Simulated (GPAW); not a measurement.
## CdPbS2 in GPAW: the effect of target pressure

Crystal: CdPbS2.

```
Pb Cd S
1.0
     4.09158    0.00000    0.00000
     0.00000    4.09158    0.00000
     0.00000    0.00000    5.79443
Pb Cd S
1 1 2
Cartesian
  2.0458 2.0458 2.8972
  0.0000 0.0000 0.0000
  2.0458 2.0458 0.0000
  0.0000 0.0000 2.8972
```

The cell comes from a database or a generator and needn't be the stable form of this composition.

Alike in all runs:

| Quantity | Value |
| --- | --- |
| Program | GPAW 26.7.0 |
| Task | relaxation of cell and atoms |
| Functional | PBEsol |
| Potentials or basis | PAW data sets generated in the run's folder for this functional |
| Cutoff | 600 eV |
| Basis | pw |
| k mesh | 5 × 5 × 4 |
| Occupations | fermi-dirac, width 0.05 eV |
| Spin | no spin polarisation |

Each run relaxes the cell or the atoms first.

```tsv
target pressure	target pressure	relaxed volume (Å³/atom)
0 GPa	-	22.63
2 GPa	2 GPa	22.00
5 GPa	5 GPa	21.22
10 GPa	10 GPa	20.18
20 GPa	20 GPa	18.62
30 GPa	30 GPa	?
```

Problem. What does the run with target pressure 30 GPa give?

Solution. Relaxed volume 17.54 Å³/atom.

Worked out: In Murnaghan's law V^(-B') rises as a straight line in P. The other rows fit best with B' = 3.8, V0 = 22.62 Å³/atom and B0 = 69 GPa, which gives 17.52 Å³/atom at 30 GPa, against the run's 17.54.

Caveats: the real-space grid changes only in steps as the cell moves; the volume moved by over 15 % at a fixed basis, so the end points are rough (some runs).

Run times: 6 timed runs behind this (PBEsol cell relaxation; inputs of 4 atoms) took 88 s to 2.6 min of wall time each (median 1.9 min), on one thread of Intel Xeon Platinum 8488C (Sapphire Rapids). The hosts were shared with other jobs, which can slow a run.
